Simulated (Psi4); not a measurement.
# AsH3 (arsine) at HSE06/cc-pVTZ

Aim: the vertical singlet–triplet gap of AsH3 (arsine) at HSE06/cc-pVTZ, from 2 runs. 

Program for the calculation: Psi4 1.11.

**The experiment to reproduce.**

NIST CCCBDB quotes, for the gas: dipole moment 0.2 D.

The results are compared with them further down.

## (1) The molecule

AsH3: 4 atoms, total charge 0, spin state singlet. SMILES: `[AsH3]`. The shape is that of a PBE0-D4/def2-TZVP optimisation.

Bond lengths: As1–H2 1.522 Å, As1–H3 1.522 Å, As1–H4 1.522 Å. Angles: H2–As1–H3 92.0°, H2–As1–H4 92.0°, H3–As1–H4 92.0°.

## (2) Energy and forces at HSE06/cc-pVTZ

Input file calc.dat:

```
memory 1600 mb

molecule m {
  As
  H 1 R2
  H 1 R3 2 A3
  H 1 R4 3 A4 2 D4

  R2 = 1.521686
  R3 = 1.521665
  A3 = 91.98507
  R4 = 1.52171
  A4 = 91.98753
  D4 = 92.058
  symmetry c1
}

set basis cc-pVTZ
set puream true
set e_convergence 1e-09
set d_convergence 1e-08
set scf_type pk
set dft_radial_points 99
set dft_spherical_points 590

E, wfn = gradient('hse06', return_wfn=True)
oeprop(wfn, 'DIPOLE', 'QUADRUPOLE', 'MAYER_INDICES')
```

Run with:

```sh
$ psi4 calc.dat calc.out -n 1
```

calc.out:

```text
[...]
  Running in c1 symmetry.
[...]
  Nuclear repulsion =   35.153178369028240
[...]
  Multiplicity = 1
[...]
  Nalpha       = 18
  Nbeta        = 18
[...]
    Number of basis functions: 85
[...]
   @RKS iter   1: -2236.35277454016205   -2.05852e+00   2.44476e-02 ADIIS/DIIS
[...]
   @RKS iter   9: -2237.41794069881780   -4.54747e-12   1.05349e-09 DIIS
[...]
    Orbital Energies [Eh]
    ---------------------
    Doubly Occupied:
       1A   -426.223618     2A    -53.967510     3A    -48.206146
       4A    -48.206146     5A    -48.204881     6A     -7.051500
       7A     -5.088636     8A     -5.088636     9A     -5.084135
      10A     -1.649880    11A     -1.649880    12A     -1.646289
      13A     -1.646289    14A     -1.644101    15A     -0.637934
      16A     -0.363093    17A     -0.363090    18A     -0.273244
[...]
  @RKS Final Energy: -2237.41794069881780
   => Energetics <=
    Nuclear Repulsion Energy =             35.1531783690282396
    One-Electron Energy =               -3186.2487404684757166
    Two-Electron Energy =                 977.4867996914124433
    DFT Exchange-Correlation Energy =     -63.8091782907829099
    Empirical Dispersion Energy =           0.0000000000000000
    VV10 Nonlocal Energy =                  0.0000000000000000
    Total Energy =                      -2237.4179406988173469
[...]
  -Total Gradient:
     Atom            X                  Y                   Z
    ------   -----------------  -----------------  -----------------
       1       -0.000020334036     0.000034486337     0.000025138183
       2       -0.000050007546     0.000050012901    -0.000110294315
       3       -0.000049249003    -0.000115792941     0.000054089141
       4        0.000098031260     0.000052856794     0.000051803367
[...]
 Multipole Moments:
 ------------------------------------------------------------------------------------
     Multipole            Electronic (a.u.)      Nuclear  (a.u.)        Total (a.u.)
 ------------------------------------------------------------------------------------
 L = 1.  Multiply by 2.5417464519 to convert [e a0] to [Debye]
 Dipole X            :          1.4486584           -1.5351645           -0.0865061
 Dipole Y            :         -1.3974524            1.4809244            0.0834719
 Dipole Z            :         -1.3499152            1.4305289            0.0806137
 Magnitude           :                                                    0.1447392
 L = 2.  Multiply by 1.3450342976 to convert [e a0^2] to [Debye ang]
 Quadrupole XX       :        -23.2376813            8.0849027          -15.1527786
 Quadrupole XY       :          0.0468468            0.4544085            0.5012553
[...]
```

It took 2.6 min on 1 thread of Intel Xeon Platinum 8259CL at 2.50GHz (Skylake/Cascade Lake), shared host; peak memory 1.7 GiB.

## (3) The triplet at the same level

Input file ash3.xyz:

```xyz
4
AsH3
As    -0.215800     0.487600    -0.346000
H      0.349900     0.630300     1.059400
H     -1.068000    -0.705500     0.061100
H      0.933900    -0.412500    -0.774500
```

Input file ash3.py:

```python
import psi4

psi4.set_memory('1600 MB')
psi4.set_num_threads(1)
psi4.core.set_output_file('ash3.out', False)

with open('ash3.xyz') as f:
    atoms = ''.join(f.readlines()[2:])
mol = psi4.geometry('0 3\n' + atoms + 'symmetry c1\nno_reorient\nno_com')

options = {'basis': 'cc-pVTZ', 'reference': 'uks', 'puream': True, 'e_convergence': 1e-09, 'd_convergence': 1e-08, 'scf_type': 'pk', 'dft_radial_points': 99, 'dft_spherical_points': 590, 'maxiter': 100}
psi4.set_options(options)

e, wfn = psi4.gradient('hse06', return_wfn=True)
psi4.oeprop(wfn, 'WIBERG_LOWDIN_INDICES', 'MAYER_INDICES', 'LOWDIN_CHARGES', title='HSE06')
print('gradient / Eh bohr^-1')
print(e.np.round(6))
print(f'energy = {wfn.energy():.10f} Eh')
```

Run with:

```sh
$ python ash3.py
```

ash3.out:

```text
[...]
  Running in c1 symmetry.
[...]
  Nuclear repulsion =   35.153177936618192
[...]
  Multiplicity = 3
[...]
  Nalpha       = 19
  Nbeta        = 17
[...]
    Number of basis functions: 85
[...]
   @UKS iter   1: -2236.26501535499165   -1.97076e+00   2.34450e-02 DIIS/ADIIS
[...]
   @UKS iter  27: -2237.20068867494365    1.36424e-12   1.22075e-10 DIIS
[...]
   @S^2 Observed:                2.006227820E+00
[...]
    Orbital Energies [Eh]
    ---------------------
    Alpha Occupied:
       1A   -426.272357     2A    -54.013708     3A    -48.254362
       4A    -48.252247     5A    -48.250910     6A     -7.101011
       7A     -5.142666     8A     -5.136666     9A     -5.131765
      10A     -1.701615    11A     -1.700991    12A     -1.698382
      13A     -1.692304    14A     -1.691362    15A     -0.680510
      16A     -0.394370    17A     -0.393902    18A     -0.351128
      19A     -0.070101
    Alpha Virtual:
      20A     -0.027856    21A      0.002882    22A      0.154922
      23A      0.155833    24A      0.160142    25A      0.194502
[...]
  @UKS Final Energy: -2237.20068867494365
   => Energetics <=
    Nuclear Repulsion Energy =             35.1531779366181922
    One-Electron Energy =               -3184.5339565214526374
    Two-Electron Energy =                 975.9807001138412943
    DFT Exchange-Correlation Energy =     -63.8006102039508178
    Empirical Dispersion Energy =           0.0000000000000000
    VV10 Nonlocal Energy =                  0.0000000000000000
    Total Energy =                      -2237.2006886749441037
  UHF NO Occupations:
  HONO-2 :   17  A 1.9984887
  HONO-1 :   18  A 1.0000000
[...]
 Multipole Moments:
 ------------------------------------------------------------------------------------
     Multipole            Electronic (a.u.)      Nuclear  (a.u.)        Total (a.u.)
 ------------------------------------------------------------------------------------
 L = 1.  Multiply by 2.5417464519 to convert [e a0] to [Debye]
 Dipole X            :         13.0064016          -13.0496927           -0.0432911
 Dipole Y            :        -29.4780633           29.4855857            0.0075224
 Dipole Z            :         20.9050970          -20.9230477           -0.0179506
 Magnitude           :                                                    0.0474651
[...]
  -Total Gradient:
     Atom            X                  Y                   Z
    ------   -----------------  -----------------  -----------------
       1        0.046791671855     0.016709691701     0.005267759348
       2       -0.023332556328    -0.014036706510    -0.029202396411
       3        0.013217615381    -0.012443532918     0.011310686189
       4       -0.036708446045     0.009809563370     0.012592525360
[...]
```

The script printed:

```text
gradient / Eh bohr^-1
[[ 0.046792  0.01671   0.005268]
 [-0.023333 -0.014037 -0.029202]
 [ 0.013218 -0.012444  0.011311]
 [-0.036708  0.00981   0.012593]]
energy = -2237.2006886749 Eh
```

Wall time 3.5 min (1 thread of Intel Xeon Platinum 8259CL at 2.50GHz (Skylake/Cascade Lake), shared host); peak memory 1.7 GiB.

## (4) Results

At HSE06/cc-pVTZ:

| quantity | value |
| --- | --- |
| singlet: total energy | -2237.41794 Eh |
| singlet: dipole moment | 0.37 D |
| singlet: HOMO energy | -7.44 eV |
| singlet: LUMO energy | 0.18 eV |
| singlet: HOMO–LUMO gap | 7.62 eV |
| singlet: largest force on an atom | 0.007 eV/Å |
| triplet: total energy | -2237.20069 Eh |
| triplet: dipole moment | 0.12 D |
| triplet: HOMO energy (highest over α and β) | -1.91 eV |
| triplet: ⟨S²⟩ | 2.006 |
| triplet: largest force on an atom | 2.569 eV/Å |
| vertical energy of the triplet above the singlet | 5.912 eV |

In words: At this shape the triplet lies 5.91 eV (570 kJ/mol) above the singlet. At HSE06/cc-pVTZ: Experiment gives 0.20 D for the dipole moment (NIST CCCBDB), so the computed value is 0.17 D (84 %) too high.
